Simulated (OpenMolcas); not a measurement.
# W³⁺ among point charges: CASSCF and CASPT2 levels and susceptibility

Aim: the splitting of the states of W³⁺ in the field of 8 point charges, its lowest levels with spin-orbit coupling and its magnetic susceptibility.

The numbers are computed with OpenMolcas 26.06 (state-averaged CASSCF and CASPT2, spin-orbit coupling by RASSI with atomic mean-field integrals), except any that are marked as measured or tabulated.

## (1) What is computed

```
Species                           : W³⁺ (tungsten, Z = 74, 71 electrons)
Basis                             : ANO-RCC-VDZP [7s6p4d2f1g], 68 functions
Scalar Hamiltonian                : DKH2, point nucleus
Inactive shells                   : 1s 2s 2p 3s 3p 3d 4s 4p 4d 4f 5s 5p
Active space                      : 3 electrons in 5 orbitals (5d)
Some configurations of this space : 5d3
Orbitals                          : optimised for each spin and parity, averaged over all roots
```

Outer shells as boxes (Hund's rule):

5d3
```
5d [↑ ][↑ ][↑ ][  ][  ]
```

The ion sits among 8 point charges of -0.96 e arranged as a cube (Oh), 1.8 Å from the ion.

Each step is its own input file, run in one work folder so that later steps find the files of earlier ones. Labels, J, g values, rates, χT and fits are worked out afterwards by a script from the matrices that RASSI stores. The input lists half of the charges; inversion (Group=XYZ) makes the rest.

## (2) Basis and integrals

File a.inp:

```
&GATEWAY
Coord
1

W 0.0 0.0 0.0
Basis=ANO-RCC-VDZP
Group=XYZ
NoMove
AngMom=0.0 0.0 0.0
AMFI
XField
4 Angstrom 0
1.039230 1.039230 1.039230 -0.960000
1.039230 1.039230 -1.039230 -0.960000
1.039230 -1.039230 1.039230 -0.960000
1.039230 -1.039230 -1.039230 -0.960000
&SEWARD
```

Launch:

```console
OMP_NUM_THREADS=1 MOLCAS_MEM=1689 MOLCAS_PROJECT=a pymolcas a.inp > a.log
```

The log of the run:

```text
Basis set label: W.ANO-RCC...7S6P4D2F1G.

      Electronic valence basis set:
      ------------------
      Associated Effective Charge  74.000000 au
      Associated Actual Charge     74.000000 au
      Nuclear Model: Point charge

      Shell  nPrim  nBasis  Cartesian Spherical Contaminant
         s      24       7        X
         p      21       6        X
         d      15       4                 X
         f      11       2                 X
         g       4       1                 X
                  Relativistic Douglas-Kroll-Hess integrals:
                    - DKH order of Hamiltonian: 2
                    - DKH order of Properties : 0
                  Atomic mean-field integrals
```

## (3) CASSCF: quartets of even parity, 10 roots

File a.inp:

```
&RASSCF
FileOrb=start.orb
Symmetry=1
Spin=4
nActEl=3 0 0
Inactive=15 19
Ras2=5 0
CIRoot=10 10 1
SDav=10
CIMx=300
Iter=120 100
PrWF=0.3
OrbListing=Nothing
MaxOrb=0
>>> COPY $Project.JobIph JOB001
```

start.orb holds the contracted functions of the basis, ordered by shell, or the orbitals of the step before.

The log of the run, shortened:

```text
[...]
      Number of active orbitals                  5
[...]
      Spin quantum number                      1.5
[...]
      Active orbitals                            5   0
[...]
      Number of CSFs                            10
      Number of root(s) required                10
[...]
      Convergence after 11 iterations
[...]
      Natural orbitals and occupation numbers for root  1
      sym 1:   0.976429   1.000000   0.023571   0.023571   0.976429
      Natural orbitals and occupation numbers for root  2
      sym 1:   0.023771   0.023771   0.976229   0.976229   1.000000
      Natural orbitals and occupation numbers for root  3
      sym 1:   0.038928   0.961072   0.961072   0.038928   1.000000
::    RASSCF root number  1 Total energy: -16132.52406265
::    RASSCF root number  2 Total energy: -16132.52406265
::    RASSCF root number  3 Total energy: -16132.52406265
[...]
::    RASSCF root number  7 Total energy: -16132.42341332
::    RASSCF root number  8 Total energy: -16132.42341332
::    RASSCF root number  9 Total energy: -16132.42341332
::    RASSCF root number 10 Total energy: -16132.39948985
```

## (4) CASSCF: doublets of even parity, 40 roots

File a.inp:

```
&RASSCF
FileOrb=start.orb
Symmetry=1
Spin=2
nActEl=3 0 0
Inactive=15 19
Ras2=5 0
CIRoot=40 40 1
SDav=40
CIMx=300
Iter=120 100
PrWF=0.3
OrbListing=Nothing
MaxOrb=0
>>> COPY $Project.JobIph JOB002
```

Launch:

```console
OMP_NUM_THREADS=1 MOLCAS_MEM=1689 MOLCAS_PROJECT=a pymolcas a.inp > a.log
```

The log of the run, shortened:

```text
[...]
      Number of active orbitals                  5
[...]
      Spin quantum number                      0.5
[...]
      Active orbitals                            5   0
[...]
      Number of CSFs                            40
      Number of root(s) required                40
[...]
      Convergence after  8 iterations
[...]
      Natural orbitals and occupation numbers for root  1
      sym 1:   0.023411   1.953753   0.008591   0.015756   0.998490
      Natural orbitals and occupation numbers for root  2
      sym 1:   0.016083   0.998490   0.023247   0.008427   1.953753
      Natural orbitals and occupation numbers for root  3
      sym 1:   0.977274   0.997917   0.008896   0.024025   0.991888
::    RASSCF root number  1 Total energy: -16132.52757415
::    RASSCF root number  2 Total energy: -16132.52757415
::    RASSCF root number  3 Total energy: -16132.47036943
[...]
::    RASSCF root number 27 Total energy: -16132.37136328
::    RASSCF root number 28 Total energy: -16132.37136328
::    RASSCF root number 29 Total energy: -16132.37136328
::    RASSCF root number 30 Total energy: -16132.34946250
```

## (5) State interaction with spin-orbit coupling

File a.inp:

```
&RASSI
NrOfJobIphs=2 10 40
1 2 3 4 5 6 7 8 9 10
1 2 3 4 5 6 7 8 9 10 11 12 13 14 15 16 17 18 19 20 21 22 23 24 25 26 27
28 29 30 31 32 33 34 35 36 37 38 39 40
IphNames
JOB001
JOB002
EJob
SpinOrbit
DIPRint=1.0
SOCoupling=1000.0
Subsets=2
Property=9
'ANGMOM' 1 'ANGMOM' 2 'ANGMOM' 3 'MLTPL  1' 1 'MLTPL  1' 2 'MLTPL  1' 3
'AMFI' 1 'AMFI' 2 'AMFI' 3
SOProperty=3
'ANGMOM' 1 'ANGMOM' 2 'ANGMOM' 3
```

The log of the run:

```text
SPIN-FREE ENERGIES:
  (Shifted by EMIN (a.u.) =     -16132.5275741503)

 SF State       Relative EMIN(au)   Rel lowest level(eV)    D:o, cm**(-1)      L_eff

    11             0.0000000000        0.0000000000              0.0000         3.9
    12             0.0000000000        0.0000000000              0.0000         3.9
     3             0.0035115006        0.0955527995            770.6853         2.9
     1             0.0035115006        0.0955527995            770.6853         2.9
     2             0.0035115006        0.0955527995            770.6853         2.9
    13             0.0572047177        1.5566196672          12554.9843         4.5
    14             0.0572047177        1.5566196672          12554.9843         4.5
    15             0.0572047177        1.5566196672          12554.9843         4.5
    16             0.0575412653        1.5657775947          12628.8480         3.7
    17             0.0575412653        1.5657775947          12628.8480         3.7
    18             0.0575412653        1.5657775947          12628.8480         3.7
     5             0.0619399674        1.6854723773          13594.2515         3.0
     6             0.0619399674        1.6854723773          13594.2515         3.0
     4             0.0619399674        1.6854723773          13594.2515         3.0
    19             0.0756491749        2.0585189181          16603.0748         2.7
    20             0.0756491749        2.0585189181          16603.0748         2.7
    21             0.0756491749        2.0585189181          16603.0748         2.7
     7             0.1041608270        2.8343604939          22860.6591         1.2
     8             0.1041608270        2.8343604939          22860.6591         1.2
     9             0.1041608270        2.8343604939          22860.6591         1.2
    22             0.1090657507        2.9678302693          23937.1654         4.3
    23             0.1090657507        2.9678302693          23937.1654         4.3
    24             0.1090657507        2.9678302693          23937.1654         4.3
    25             0.1150428527        3.1304755000          25248.9877         4.0
    26             0.1265177367        3.4427229993          27767.4336         4.4
    27             0.1265177367        3.4427229993          27767.4336         4.4
    28             0.1265177367        3.4427229993          27767.4336         4.4
    10             0.1280842958        3.4853512441          28111.2536         3.0
    29             0.1342309350        3.6526098183          29460.2850         3.8
    30             0.1342309350        3.6526098183          29460.2850         3.8
    31             0.1427671808        3.8848928988          31333.7744         2.7
    32             0.1427671808        3.8848928988          31333.7744         2.7
    33             0.1427671808        3.8848928988          31333.7744         2.7
    34             0.1530062359        4.1635117820          33580.9872         4.0
    35             0.1530062359        4.1635117820          33580.9872         4.0
    36             0.1530062359        4.1635117820          33580.9872         4.0
    37             0.1562108703        4.2507143284          34284.3232         3.3
    38             0.1562108703        4.2507143284          34284.3232         3.3
    39             0.1562108703        4.2507143284          34284.3232         3.3
    40             0.1781116485        4.8466648614          39090.9884         3.0
Eigenvalues of complex Hamiltonian:
   -----------------------------------
  (Shifted by EMIN (a.u.) =     -16132.5275741503)

 SO State       Relative EMIN(au)   Rel lowest level(eV)    D:o, cm**(-1)     J-value

     1            -0.0246487398        0.0000000003              0.0000         2.3
     2            -0.0246487398        0.0000000003              0.0000         2.3
     3            -0.0246487398        0.0000000000              0.0000         2.2
     4            -0.0246487398        0.0000000000              0.0000         2.2
     5            -0.0079021026        0.4556992151           3675.4620         2.2
     6            -0.0079021026        0.4556992151           3675.4620         2.2
     7             0.0023284613        0.7340870408           5920.8113         2.6
     8             0.0023284613        0.7340870408           5920.8113         2.8
     9             0.0023284613        0.7340870408           5920.8113         2.9
    10             0.0023284613        0.7340870408           5920.8113         2.7
    11             0.0081408042        0.8922489476           7196.4731         2.5
    12             0.0081408042        0.8922489476           7196.4731         2.5
    13             0.0081408042        0.8922489473           7196.4731         2.8
    14             0.0081408042        0.8922489473           7196.4731         2.8
    15             0.0135805375        1.0402716325           8390.3566         3.2
    16             0.0135805375        1.0402716325           8390.3566         3.2
    17             0.0392529802        1.7388543848          14024.8064         2.7
    18             0.0392529802        1.7388543853          14024.8064         2.8
    19             0.0392529802        1.7388543853          14024.8064         2.8
    20             0.0392529802        1.7388543848          14024.8064         2.7
    21             0.0414153616        1.7976957817          14499.3943         2.7
    22             0.0414153616        1.7976957817          14499.3943         2.7
    23             0.0448991495        1.8924944788          15263.9974         3.4
    24             0.0448991495        1.8924944788          15263.9974         3.4
    25             0.0526724200        2.1040159451          16970.0331         3.0
    26             0.0526724200        2.1040159451          16970.0330         3.7
    27             0.0526724200        2.1040159451          16970.0330         3.7
    28             0.0526724200        2.1040159451          16970.0331         3.0
    29             0.0592638839        2.2833788147          18416.6922         2.1
    30             0.0592638839        2.2833788147          18416.6922         2.1
    31             0.0653429374        2.4487982867          19750.8902         2.7
    32             0.0653429374        2.4487982867          19750.8902         2.7
    33             0.0660020257        2.4667329935          19895.5433         2.4
    34             0.0660020257        2.4667329935          19895.5433         2.4
    35             0.0660020257        2.4667329934          19895.5433         2.4
    36             0.0660020257        2.4667329934          19895.5433         2.4
    37             0.0699727438        2.5747817389          20767.0152         3.2
    38             0.0699727438        2.5747817390          20767.0152         3.1
    39             0.0699727438        2.5747817390          20767.0152         3.1
    40             0.0699727438        2.5747817389          20767.0152         3.2
    41             0.0723830042        2.6403682649          21296.0063         3.1
Weights of the five most important spin-orbit-free states for each spin-orbit state.

 SO State  Total energy (au)           Spin-free states, spin, and weights
 -------------------------------------------------------------------------------------------------------
    1        -0.024649      11 0.5  0.3530    3 1.5  0.2835    2 1.5  0.2235    1 1.5  0.0482   12 0.5  0.0171
    2        -0.024649      11 0.5  0.3550    3 1.5  0.2876    2 1.5  0.2189    1 1.5  0.0488   12 0.5  0.0151
    3        -0.024649      12 0.5  0.3548    1 1.5  0.3211    2 1.5  0.1511    3 1.5  0.0831   11 0.5  0.0154
    4        -0.024649      12 0.5  0.3533    1 1.5  0.3222    2 1.5  0.1469    3 1.5  0.0861   11 0.5  0.0169
    5        -0.007902       2 1.5  0.3248    1 1.5  0.3248    3 1.5  0.3248    4 1.5  0.0044    6 1.5  0.0044
    6        -0.007902       2 1.5  0.3248    1 1.5  0.3248    3 1.5  0.3248    6 1.5  0.0044    4 1.5  0.0044
    7         0.002328       3 1.5  0.5197    1 1.5  0.1553    2 1.5  0.1379   12 0.5  0.1136    4 1.5  0.0129
    8         0.002328       3 1.5  0.3498    1 1.5  0.2439    2 1.5  0.2192   12 0.5  0.0701   11 0.5  0.0527
    9         0.002328       1 1.5  0.3994    2 1.5  0.3909   11 0.5  0.1159    3 1.5  0.0227   14 0.5  0.0118
   10         0.002328       2 1.5  0.3359    1 1.5  0.2853    3 1.5  0.1917   11 0.5  0.0678   12 0.5  0.0551
   11         0.008141      12 0.5  0.3374    1 1.5  0.2139    3 1.5  0.1449    2 1.5  0.1099   11 0.5  0.0748
   12         0.008141      12 0.5  0.3372    1 1.5  0.2080    3 1.5  0.1452    2 1.5  0.1155   11 0.5  0.0750
```

These steps took 8.6 s in all on 1 thread of Arm Neoverse V2, shared host.

States without spin-orbit coupling:

| state | degeneracy | E (cm-1) | free-ion L (%) |
| --- | --- | --- | --- |
| 2E | 2 | 0 | G (43) |
| 4T1 | 3 | 771 | F (93) |
| 2T1 | 3 | 12555 | H (51) |
| 2T2 | 3 | 12629 | G (57) |
| 4T2 | 3 | 13594 | F (100) |
| 2T1 | 3 | 16603 | P (60) |
| 4T1 | 3 | 22861 | P (93) |
| 2T2 | 3 | 23937 | H (54) |
| 2A1 | 1 | 25249 | G (100) |
| 2T1 | 3 | 27767 | H (64) |
| 4A2 | 1 | 28111 | F (100) |
| 2E | 2 | 29460 | H (52) |
| 2T2 | 3 | 31334 | D (65) |
| 2T1 | 3 | 33581 | F (50) |
| 2T2 | 3 | 34284 | F (58) |
| 2A2 | 1 | 39091 | F (100) |
| 2E | 2 | 39658 | G (55) |
| 2T1 | 3 | 44603 | F (34) |
| 2E | 2 | 54951 | D (95) |
| 2T2 | 3 | 58728 | D (74) |

With spin-orbit coupling:

| E (cm-1) | Degeneracy | Label | 2S+1 | g |
| --- | --- | --- | --- | --- |
| 0.0 | 4 | Γ8 | 4 |  |
| 3675 | 2 | Γ7 | 4 | 1.53 1.53 1.53 |
| 5921 | 4 | Γ8 | 4 |  |
| 7196 | 4 | Γ8 | 4 |  |
| 8390 | 2 | Γ6 | 4 | 3.66 3.66 3.66 |
| 14025 | 4 | Γ8 | 2 |  |
| 14499 | 2 | Γ7 | 2 | 2.00 2.00 2.00 |
| 15264 | 2 | Γ6 | 2 | 0.74 0.74 0.74 |
| 16970 | 4 | Γ8 | 2 |  |
| 18417 | 2 | Γ6 | 2 | 0.37 0.37 0.37 |
| 19751 | 2 | Γ7 | 4 | 2.51 2.51 2.51 |
| 19896 | 4 | Γ8 | 2 |  |
| 20767 | 4 | Γ8 | 4 |  |
| 21296 | 2 | Γ6 | 4 | 1.43 1.43 1.43 |
| 22348 | 4 | Γ8 | 2 |  |
| 27097 | 2 | Γ6 | 4 | 2.48 2.48 2.48 |
| 27495 | 2 | Γ7 | 4 | 2.21 2.21 2.21 |
| 27593 | 4 | Γ8 | 2 |  |
| 29041 | 4 | Γ8 | 4 |  |
| 30043 | 4 | Γ8 | 4 |  |
| 30813 | 2 | Γ6 | 2 | 1.80 1.80 1.80 |
| 31663 | 2 | Γ7 | 2 | 2.60 2.60 2.60 |
| 32464 | 4 | Γ8 | 2 |  |
| 32848 | 2 | Γ6 | 2 | 2.32 2.32 2.32 |

Principal g values are given for doublets only; a zero marks a field direction without first-order Zeeman splitting.

Powder χT (cm³ K/mol): 0.23 at 2 K, 0.23 at 5 K, 0.23 at 10 K, 0.23 at 20 K, 0.24 at 50 K, 0.25 at 100 K, 0.26 at 150 K, 0.27 at 200 K, 0.28 at 250 K, 0.29 at 300 K.

A ligand-field fit to the states below 45000 cm-1 gives 10Dq = -14591 cm-1, B = 685 cm-1 and C = 2847 cm-1 (C/B = 4.15), with a deviation of 249 cm-1.

[end of part 1 of 2]
